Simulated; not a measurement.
# AlB2H6N: a spread of methods and bases

How do the results and run time of AlB2H6N respond when the settings are drawn wide?

Computed with an electronic-structure code, Gaussian basis. Level: the settings change from run to run.

### 1 The molecule

The structure was relaxed beforehand with PBE0-D4 in a triple-zeta def2 set.

10 atoms, charge 0, spin multiplicity 1.

Atoms are counted from 1 here; the program's logs count them from 0.

Bond lengths: B1–B2 1.461 Å, B1–Al3 2.230 Å, B1–H5 1.180 Å, B1–H6 1.340 Å, B2–Al3 2.307 Å, B2–H6 1.339 Å, B2–H7 1.180 Å, Al3–N4 1.767 Å, Al3–H8 1.582 Å, N4–H9 1.007 Å, N4–H10 1.008 Å. Angles: B2–B1–Al3 74.1°, B2–B1–H5 176.0°, B2–B1–H6 56.9°, Al3–B1–H5 109.1°, Al3–B1–H6 95.5°, H5–B1–H6 119.8°, B1–B2–Al3 68.4°, B1–B2–H6 57.0°, B1–B2–H7 173.1°, Al3–B2–H6 92.1°, Al3–B2–H7 108.9°, H6–B2–H7 117.6°, B1–Al3–B2 37.5°, B1–Al3–N4 133.7°, B1–Al3–H8 108.4°, B2–Al3–N4 107.1°, B2–Al3–H8 131.4°, N4–Al3–H8 117.3° and more.

### 2 r2SCAN0/def2-mTZVP

This run has charge +1, multiplicity 2.

File in.yaml:

```yaml
crystal:
  periodic: [false, false, false]
  atoms:
    - {symbol: B, position_ang: [-1.063882, 0.269381, -1.421753]}
    - {symbol: B, position_ang: [0.316257, -0.190491, -1.560456]}
    - {symbol: Al, position_ang: [-0.440582, -0.416594, 0.606882]}
    - {symbol: N, position_ang: [0.907720, -0.006587, 1.672088]}
    - {symbol: H, position_ang: [-2.161267, 0.699894, -1.363102]}
    - {symbol: H, position_ang: [-0.030081, 1.102676, -1.599825]}
    - {symbol: H, position_ang: [1.466622, -0.449412, -1.592558]}
    - {symbol: H, position_ang: [-1.610677, -1.286841, 1.220729]}
    - {symbol: H, position_ang: [1.719672, 0.526885, 1.407245]}
    - {symbol: H, position_ang: [0.979322, -0.299912, 2.633648]}
basis:
  gaussian: {orbitals: def2-mTZVP}
total_charge: 1
magnetization: {spin_polarized: true, initial_magnetization: 1}
hamiltonian: {xc: {name: r2SCAN0}}
output: {forces: true}
```

Launch:

```console
> dft run in.yaml --threads 2 --pin off --events-out ev --progress --plain --max-ram 4352MiB
```

The program printed:

```text
Functional definition: r2SCAN0
  name "r2SCAN0"
  cite "Bursch, Neugebauer, Ehlert & Grimme, J. Chem. Phys. 156, 134105 (2022) doi:10.1063/5.0086040"
  cite "Furness, Kaplan, Ning, Perdew & Sun, J. Phys. Chem. Lett. 11, 8208 (2020) doi:10.1021/acs.jpclett.0c02405"
  cite "Furness, Kaplan, Ning, Perdew & Sun, J. Phys. Chem. Lett. 11, 9248 (2020) doi:10.1021/acs.jpclett.0c03077"
  parent r2scan
  parameter a = 0.25
  parameter k0 = 0.174
  parameter k1 = 0.065
  parameter a1 = 4.9479
  exchange = (1 - a)*r2scan_x(k0 = k0, k1 = k1, a1 = a1) + a*exact_x
  correlation = r2scan_c
915 factors; integrals over basis functions are off by at most 1.1e-3 eV
mean field evaluation 1: about -9508.8848 eV, gradient 6.1e1 eV
mean field evaluation 2: about -9476.6880 eV, gradient 8.5e1 eV
mean field evaluation 4: about -9524.4645 eV, gradient 8.8e0 eV
mean field evaluation 8: about -9525.3505 eV, gradient 5.7e-1 eV
mean field evaluation 16: about -9525.3597 eV, gradient 2.6e-2 eV
mean field evaluation 32: about -9525.3598 eV, gradient 8.9e-5 eV
mean field -9525.35976719 eV, -350.0505149233 hartree, gradient 1.4e-5 eV, S^2 0.757994; 3 other end points of the search recorded, 0 dependent functions left out
the calculation of the forces begins
reference -9525.35978229 eV, -350.0505154784 hartree; 18, 17 occupied and 79, 80 virtual orbitals, 915 factors
Total energy: -9525.35978229 eV, -350.0505154784 hartree
Atom 0 at    -1.063882     0.269381    -1.421753 Å, force    -1.710903     0.977424     0.105062 eV/Å
Atom 1 at     0.316257    -0.190491    -1.560456 Å, force     2.021305    -0.105746    -0.015565 eV/Å
Atom 2 at    -0.440582    -0.416594     0.606882 Å, force    -0.149395    -1.310492     2.331924 eV/Å
Atom 3 at     0.907720    -0.006587     1.672088 Å, force    -0.066552     0.142068    -1.338554 eV/Å
Atom 4 at    -2.161267     0.699894    -1.363102 Å, force     0.250906    -0.099954    -0.055425 eV/Å
Atom 5 at    -0.030081     1.102676    -1.599825 Å, force    -0.016746     0.077181    -0.872611 eV/Å
Atom 6 at     1.466622    -0.449412    -1.592558 Å, force    -0.298374     0.029793    -0.044995 eV/Å
Atom 7 at    -1.610677    -1.286841     1.220729 Å, force     0.022576     0.193675    -0.441838 eV/Å
Atom 8 at     1.719672     0.526885     1.407245 Å, force     0.179358    -0.039821     0.198716 eV/Å
Atom 9 at     0.979322    -0.299912     2.633648 Å, force    -0.232175     0.135872     0.133288 eV/Å
Dipole moment:     0.066905     0.260059    -0.654135 e Å
```

Run time: 10 s. Hardware: 2 threads of Arm Neoverse V2, shared host; peak memory 0.28 GiB.

Largest force 2.679 eV/Å, ⟨S²⟩ 0.758.

### 3 SVWN5/def2-SVPD

Set apart from the defaults: atoms shaken by 0.08 Å, density fitting with cc-pVTZ-jkfit, the search for lower states set to off.

File in.yaml:

```yaml
crystal:
  periodic: [false, false, false]
  atoms:
    - {symbol: B, position_ang: [-1.096410, 0.241535, -1.433113]}
    - {symbol: B, position_ang: [0.328857, -0.295337, -1.571846]}
    - {symbol: Al, position_ang: [-0.332266, -0.371477, 0.654508]}
    - {symbol: N, position_ang: [0.942224, -0.117110, 1.665575]}
    - {symbol: H, position_ang: [-2.159103, 0.766168, -1.398030]}
    - {symbol: H, position_ang: [-0.153958, 1.132319, -1.543338]}
    - {symbol: H, position_ang: [1.327119, -0.462917, -1.493629]}
    - {symbol: H, position_ang: [-1.561264, -1.293407, 1.328167]}
    - {symbol: H, position_ang: [1.763400, 0.380048, 1.344619]}
    - {symbol: H, position_ang: [0.980876, -0.246618, 2.664135]}
basis:
  gaussian: {orbitals: def2-SVPD, fitting: {mean_field: cc-pVTZ-jkfit}}
hamiltonian: {xc: {name: SVWN5}}
scf: {lower_state_search: off}
```

Same command.

The program printed:

```text
Functional definition: SVWN5
  name "SVWN5"
  cite "Dirac, Proc. Camb. Phil. Soc. 26, 376 (1930) doi:10.1017/S0305004100016108"
  cite "Slater, Phys. Rev. 81, 385 (1951) doi:10.1103/PhysRev.81.385"
  cite "Vosko, Wilk & Nusair, Can. J. Phys. 58, 1200 (1980) doi:10.1139/p80-159"
  exchange = slater_x
  correlation = vwn5_c
these checks for a lower state are left out or cut short: stability, starts, cluster_reference, orbital_swaps, neighbouring_geometries, increment
538 factors; integrals over basis functions are off by at most 1.2e-1 eV
mean field evaluation 1: about -9460.5971 eV, gradient 7.6e1 eV
mean field evaluation 2: about -9419.5437 eV, gradient 1.3e2 eV
mean field evaluation 4: about -9473.5266 eV, gradient 1.4e1 eV
mean field evaluation 8: about -9474.2480 eV, gradient 1.2e-1 eV
mean field evaluation 16: about -9474.2486 eV, gradient 2.0e-5 eV
mean field -9474.24861651 eV, -348.1722147805 hartree, gradient 1.1e-6 eV, S^2 0.000000; 0 other end points of the search recorded, 0 dependent functions left out
reference -9474.24867658 eV, -348.1722169879 hartree; 18, 18 occupied and 114, 114 virtual orbitals, 538 factors
Total energy: -9474.24867658 eV, -348.1722169879 hartree
Checks for a lower state left out: stability, starts, cluster_reference, orbital_swaps, neighbouring_geometries, increment
```

It took 0.55 s on 2 threads of Arm Neoverse V2, shared host.

### 4 PBE0-DH/def2-TZVPD

File in.yaml:

```yaml
crystal:
  periodic: [false, false, false]
  atoms:
    - {symbol: B, position_ang: [-1.063882, 0.269381, -1.421753]}
    - {symbol: B, position_ang: [0.316257, -0.190491, -1.560456]}
    - {symbol: Al, position_ang: [-0.440582, -0.416594, 0.606882]}
    - {symbol: N, position_ang: [0.907720, -0.006587, 1.672088]}
    - {symbol: H, position_ang: [-2.161267, 0.699894, -1.363102]}
    - {symbol: H, position_ang: [-0.030081, 1.102676, -1.599825]}
    - {symbol: H, position_ang: [1.466622, -0.449412, -1.592558]}
    - {symbol: H, position_ang: [-1.610677, -1.286841, 1.220729]}
    - {symbol: H, position_ang: [1.719672, 0.526885, 1.407245]}
    - {symbol: H, position_ang: [0.979322, -0.299912, 2.633648]}
basis:
  gaussian: {orbitals: def2-TZVPD}
hamiltonian: {xc: {name: PBE0-DH}}
output: {forces: true}
```

Launched as before.

The program printed:

```text
Functional definition: PBE0-DH
  name "PBE0-DH"
  cite "Brémond & Adamo, J. Chem. Phys. 135, 024106 (2011) doi:10.1063/1.3604569"
  cite "Perdew, Burke & Ernzerhof, Phys. Rev. Lett. 77, 3865 (1996) doi:10.1103/PhysRevLett.77.3865"
  parameter a = 1/2
  parameter c = 1/8
  exchange = (1 - a)*pbe_x + a*exact_x
  correlation = (1 - c)*pbe_c + c*(mp2_os + mp2_ss)
1420 factors; integrals over basis functions are off by at most 1.2e-3 eV
mean field evaluation 1: about -9521.5843 eV, gradient 5.6e1 eV
mean field evaluation 2: about -9521.6107 eV, gradient 5.6e1 eV
mean field evaluation 4: about -9528.2560 eV, gradient 7.6e0 eV
mean field evaluation 8: about -9528.4001 eV, gradient 2.2e-1 eV
mean field evaluation 16: about -9528.4003 eV, gradient 1.5e-4 eV
mean field -9528.40028998 eV, -350.1622520750 hartree, gradient 8.3e-6 eV, S^2 0.000000; 0 other end points of the search recorded, 0 dependent functions left out
8 core orbitals not correlated: weight in the atoms' cores, before any rotation towards them, 1.000 or more for the frozen orbitals, at most 0.000 for the correlated occupied ones
reference -9528.40031767 eV, -350.1622530927 hartree; 10, 10 occupied and 190, 190 virtual orbitals, 1420 factors
second order -17.35547127 eV of doubles, -0.00000000 eV of singles
the calculation of the forces begins
Total energy: -9530.56975158 eV, -350.2419783183 hartree
Atom 0 at    -1.063882     0.269381    -1.421753 Å, force     0.034255     0.030545    -0.020143 eV/Å
Atom 1 at     0.316257    -0.190491    -1.560456 Å, force    -0.014064     0.050876     0.006608 eV/Å
Atom 2 at    -0.440582    -0.416594     0.606882 Å, force     0.035112    -0.015541     0.070529 eV/Å
Atom 3 at     0.907720    -0.006587     1.672088 Å, force     0.027494     0.000549     0.022729 eV/Å
Atom 4 at    -2.161267     0.699894    -1.363102 Å, force     0.066845    -0.029461     0.002676 eV/Å
Atom 5 at    -0.030081     1.102676    -1.599825 Å, force    -0.026363    -0.064676     0.010854 eV/Å
Atom 6 at     1.466622    -0.449412    -1.592558 Å, force    -0.068999     0.010488     0.006298 eV/Å
Atom 7 at    -1.610677    -1.286841     1.220729 Å, force     0.044841     0.040144    -0.025619 eV/Å
Atom 8 at     1.719672     0.526885     1.407245 Å, force    -0.107202    -0.075123     0.056150 eV/Å
Atom 9 at     0.979322    -0.299912     2.633648 Å, force     0.008082     0.052199    -0.130082 eV/Å
Dipole moment:     0.248825     0.181335     0.222511 e Å
```

Wall time 17 s (2 threads of Arm Neoverse V2, shared host); peak memory 0.68 GiB.

Largest force 0.142 eV/Å, dipole 1.82 D.

### 5 r2SCAN50/def2-SVPD

Set apart from the defaults: charge +1, multiplicity 2, D3(BJ) dispersion.

Changes to in.yaml since step 4:

```diff
@@ -14,4 +14,5 @@
 basis:
-  gaussian: {orbitals: def2-TZVPD}
-hamiltonian: {xc: {name: PBE0-DH}}
-output: {forces: true}
+  gaussian: {orbitals: def2-SVPD}
+total_charge: 1
+magnetization: {spin_polarized: true, initial_magnetization: 1}
+hamiltonian: {xc: {name: r2SCAN50}, dispersion: d3bj}
```

The command is unchanged.

The program printed:

```text
Warning: the engine holds no damping parameters fitted to this dispersion correction and functional, so the run takes those fitted to r2scan50 beside the three-body term, which d3bj leaves out (hamiltonian.dispersion, under Limitations)
Functional definition: r2SCAN50
  name "r2SCAN50"
  cite "Bursch, Neugebauer, Ehlert & Grimme, J. Chem. Phys. 156, 134105 (2022) doi:10.1063/5.0086040"
  cite "Furness, Kaplan, Ning, Perdew & Sun, J. Phys. Chem. Lett. 11, 8208 (2020) doi:10.1021/acs.jpclett.0c02405"
  cite "Furness, Kaplan, Ning, Perdew & Sun, J. Phys. Chem. Lett. 11, 9248 (2020) doi:10.1021/acs.jpclett.0c03077"
  parent r2scan
  parameter a = 0.5
  parameter k0 = 0.174
  parameter k1 = 0.065
  parameter a1 = 4.9479
  exchange = (1 - a)*r2scan_x(k0 = k0, k1 = k1, a1 = a1) + a*exact_x
  correlation = r2scan_c
1240 factors; their error is unknown
mean field evaluation 1: about -9510.0893 eV, gradient 4.6e1 eV
mean field evaluation 2: about -9495.6187 eV, gradient 6.3e1 eV
mean field evaluation 4: about -9519.8744 eV, gradient 4.2e0 eV
mean field evaluation 8: about -9520.0679 eV, gradient 2.9e-1 eV
mean field evaluation 16: about -9520.2230 eV, gradient 2.7e-3 eV
mean field -9520.22298270 eV, -349.8617415753 hartree, gradient 8.4e-5 eV, S^2 0.756734; 2 other end points of the search recorded, 0 dependent functions left out
reference -9520.22299530 eV, -349.8617420384 hartree; 18, 17 occupied and 114, 115 virtual orbitals, 1240 factors
Total energy: -9520.28879073 eV, -349.8641599758 hartree
```

Wall time 10 s (2 threads of Arm Neoverse V2, shared host); peak memory 0.4 GiB.

⟨S²⟩ 0.757.

### 6 PBE0-DH/cc-pVTZ

Options: unrestricted orbitals.

Changes to in.yaml since step 5:

```diff
@@ -14,5 +14,4 @@
 basis:
-  gaussian: {orbitals: def2-SVPD}
-total_charge: 1
-magnetization: {spin_polarized: true, initial_magnetization: 1}
-hamiltonian: {xc: {name: r2SCAN50}, dispersion: d3bj}
+  gaussian: {orbitals: cc-pVTZ}
+magnetization: {spin_polarized: true, initial_magnetization: 0}
+hamiltonian: {xc: {name: PBE0-DH}}
```

The command is unchanged.

The program printed:

```text
Functional definition: PBE0-DH
  name "PBE0-DH"
  cite "Brémond & Adamo, J. Chem. Phys. 135, 024106 (2011) doi:10.1063/1.3604569"
  cite "Perdew, Burke & Ernzerhof, Phys. Rev. Lett. 77, 3865 (1996) doi:10.1103/PhysRevLett.77.3865"
  parameter a = 1/2
  parameter c = 1/8
  exchange = (1 - a)*pbe_x + a*exact_x
  correlation = (1 - c)*pbe_c + c*(mp2_os + mp2_ss)
1192 factors; integrals over basis functions are off by at most 1.3e-3 eV
mean field evaluation 1: about -9521.7790 eV, gradient 3.9e1 eV
mean field evaluation 2: about -9521.9370 eV, gradient 3.9e1 eV
mean field evaluation 4: about -9528.2431 eV, gradient 5.2e0 eV
mean field evaluation 8: about -9528.3851 eV, gradient 1.1e-1 eV
mean field evaluation 16: about -9528.3852 eV, gradient 3.3e-5 eV
mean field -9528.38520904 eV, -350.1616978609 hartree, gradient 6.3e-6 eV, S^2 0.000000; 0 other end points of the search recorded, 0 dependent functions left out
8 core orbitals not correlated: weight in the atoms' cores, before any rotation towards them, 1.000 or more for the frozen orbitals, at most 0.000 for the correlated occupied ones
reference -9528.38523353 eV, -350.1616987609 hartree; 10, 10 occupied and 190, 190 virtual orbitals, 1192 factors
second order -17.74025031 eV of doubles, -0.00000000 eV of singles
Total energy: -9530.60276482 eV, -350.2431915327 hartree
```

Run time: 7.5 s. Hardware: 2 threads of Arm Neoverse V2, shared host; peak memory 0.54 GiB.

⟨S²⟩ 0.000.

### 7 LC-wPBE/def2-TZVPP

Changes to in.yaml since step 6:

```diff
@@ -14,4 +14,4 @@
 basis:
-  gaussian: {orbitals: cc-pVTZ}
-magnetization: {spin_polarized: true, initial_magnetization: 0}
-hamiltonian: {xc: {name: PBE0-DH}}
+  gaussian: {orbitals: def2-TZVPP}
+hamiltonian: {xc: {name: LC-wPBE}}
+output: {forces: true}
```

The command is unchanged.

The program printed:

```text
Functional definition: LC-wPBE
  name "LC-wPBE"
  cite "Vydrov & Scuseria, J. Chem. Phys. 125, 234109 (2006) doi:10.1063/1.2409292"
  cite "Heyd & Scuseria, J. Chem. Phys. 120, 7274 (2004) doi:10.1063/1.1668634"
  cite "Ernzerhof & Perdew, J. Chem. Phys. 109, 3313 (1998) doi:10.1063/1.476928"
  cite "Perdew, Burke & Ernzerhof, Phys. Rev. Lett. 77, 3865 (1996) doi:10.1103/PhysRevLett.77.3865"
  parent pbe
  parameter omega = 0.4/bohr
  exchange = pbe_x_sr(omega) + exact_x_lr(omega)
  correlation = pbe_c
1116 factors; their error is unknown
431 factors; integrals over basis functions are off by at most 2.7e-5 eV
mean field evaluation 1: about -9527.4821 eV, gradient 5.5e1 eV
mean field evaluation 2: about -9528.5246 eV, gradient 5.1e1 eV
mean field evaluation 4: about -9533.7018 eV, gradient 1.5e0 eV
mean field evaluation 8: about -9533.6971 eV, gradient 3.7e-1 eV
mean field evaluation 16: about -9533.6974 eV, gradient 8.6e-5 eV
mean field -9533.69735320 eV, -350.3569155580 hartree, gradient 8.5e-5 eV, S^2 0.000000; 0 other end points of the search recorded, 0 dependent functions left out
the calculation of the forces begins
reference -9533.69735321 eV, -350.3569155583 hartree; 18, 18 occupied and 201, 201 virtual orbitals, 1116 factors
Total energy: -9533.69735321 eV, -350.3569155583 hartree
Atom 0 at    -1.063882     0.269381    -1.421753 Å, force     0.427300    -0.105950    -0.006095 eV/Å
Atom 1 at     0.316257    -0.190491    -1.560456 Å, force    -0.410258     0.207705     0.126879 eV/Å
Atom 2 at    -0.440582    -0.416594     0.606882 Å, force     0.031259    -0.050890    -0.015785 eV/Å
Atom 3 at     0.907720    -0.006587     1.672088 Å, force    -0.023066    -0.004547    -0.021678 eV/Å
Atom 4 at    -2.161267     0.699894    -1.363102 Å, force     0.029317    -0.017869     0.003792 eV/Å
Atom 5 at    -0.030081     1.102676    -1.599825 Å, force    -0.024929    -0.080545    -0.000331 eV/Å
Atom 6 at     1.466622    -0.449412    -1.592558 Å, force    -0.031222    -0.008345    -0.009678 eV/Å
Atom 7 at    -1.610677    -1.286841     1.220729 Å, force     0.052345     0.062690    -0.037077 eV/Å
Atom 8 at     1.719672     0.526885     1.407245 Å, force    -0.045579    -0.033392     0.022760 eV/Å
Atom 9 at     0.979322    -0.299912     2.633648 Å, force    -0.005167     0.031143    -0.062787 eV/Å
Dipole moment:     0.271887     0.199409     0.253644 e Å
```

Wall time 3.6 s (2 threads of Arm Neoverse V2, shared host); peak memory 0.33 GiB.

Largest force 0.477 eV/Å, dipole 2.03 D.

### 8 PBE0-DH/aug-cc-pVDZ

Options: coordinates scaled by 1.12, a grid of angular degree 47, high accuracy.

File in.yaml:

```yaml
crystal:
  periodic: [false, false, false]
  atoms:
    - {symbol: B, position_ang: [-1.191548, 0.301707, -1.592363]}
    - {symbol: B, position_ang: [0.354207, -0.213350, -1.747710]}
    - {symbol: Al, position_ang: [-0.493452, -0.466585, 0.679707]}
    - {symbol: N, position_ang: [1.016646, -0.007378, 1.872739]}
    - {symbol: H, position_ang: [-2.420619, 0.783882, -1.526675]}
    - {symbol: H, position_ang: [-0.033691, 1.234997, -1.791804]}
    - {symbol: H, position_ang: [1.642616, -0.503341, -1.783665]}
    - {symbol: H, position_ang: [-1.803959, -1.441262, 1.367217]}
    - {symbol: H, position_ang: [1.926033, 0.590111, 1.576115]}
    - {symbol: H, position_ang: [1.096841, -0.335901, 2.949686]}
basis:
  gaussian: {orbitals: aug-cc-pVDZ, final_grid: {core_spheres: 20, valence_spheres: 16, degree: 47}}
hamiltonian: {xc: {name: PBE0-DH}}
accuracy: high
output: {forces: true}
```

Same command.

The program printed:

```text
Functional definition: PBE0-DH
  name "PBE0-DH"
  cite "Brémond & Adamo, J. Chem. Phys. 135, 024106 (2011) doi:10.1063/1.3604569"
  cite "Perdew, Burke & Ernzerhof, Phys. Rev. Lett. 77, 3865 (1996) doi:10.1103/PhysRevLett.77.3865"
  parameter a = 1/2
  parameter c = 1/8
  exchange = (1 - a)*pbe_x + a*exact_x
  correlation = (1 - c)*pbe_c + c*(mp2_os + mp2_ss)
3000 factors; integrals over basis functions are off by at most 3.5e-9 eV
mean field evaluation 1: about -9517.9808 eV, gradient 5.3e1 eV
mean field evaluation 2: about -9518.1236 eV, gradient 5.3e1 eV
mean field evaluation 4: about -9524.6985 eV, gradient 9.7e0 eV
mean field evaluation 8: about -9524.9945 eV, gradient 4.2e-1 eV
mean field evaluation 16: about -9524.9954 eV, gradient 3.3e-4 eV
mean field -9524.99542602 eV, -350.0371256323 hartree, gradient 3.7e-8 eV, S^2 0.000000; 0 other end points of the search recorded, 0 dependent functions left out
8 core orbitals not correlated: weight in the atoms' cores, before any rotation towards them, 1.000 or more for the frozen orbitals, at most 0.000 for the correlated occupied ones
reference -9524.99543126 eV, -350.0371258252 hartree; 10, 10 occupied and 132, 132 virtual orbitals, 3000 factors
second order -16.21671435 eV of doubles, -0.00000000 eV of singles
the calculation of the forces begins
Total energy: -9527.02252056 eV, -350.1116199827 hartree
Atom 0 at    -1.191548     0.301707    -1.592363 Å, force     2.147961    -0.101468     0.348317 eV/Å
Atom 1 at     0.354207    -0.213350    -1.747710 Å, force    -1.626368     1.280687     0.711214 eV/Å
Atom 2 at    -0.493452    -0.466585     0.679707 Å, force     0.938995     0.193593     1.122883 eV/Å
Atom 3 at     1.016646    -0.007378     1.872739 Å, force     1.067474     0.217852     0.873861 eV/Å
Atom 4 at    -2.420619     0.783882    -1.526675 Å, force     2.445489    -0.945964    -0.176891 eV/Å
Atom 5 at    -0.033691     1.234997    -1.791804 Å, force    -0.415899    -1.300200     0.418279 eV/Å
Atom 6 at     1.642616    -0.503341    -1.783665 Å, force    -2.552663     0.599501     0.069853 eV/Å
Atom 7 at    -1.803959    -1.441262     1.367217 Å, force     1.387325     0.998860    -0.683057 eV/Å
Atom 8 at     1.926033     0.590111     1.576115 Å, force    -3.158850    -2.087200     1.044228 eV/Å
Atom 9 at     1.096841    -0.335901     2.949686 Å, force    -0.233465     1.144340    -3.728688 eV/Å
Dipole moment:     0.166767     0.125974     0.099049 e Å
```

It took 32 s on 2 threads of Arm Neoverse V2, shared host; peak memory 0.76 GiB.

Largest force 3.927 eV/Å, dipole 1.11 D.

[end of part 1 of 2]
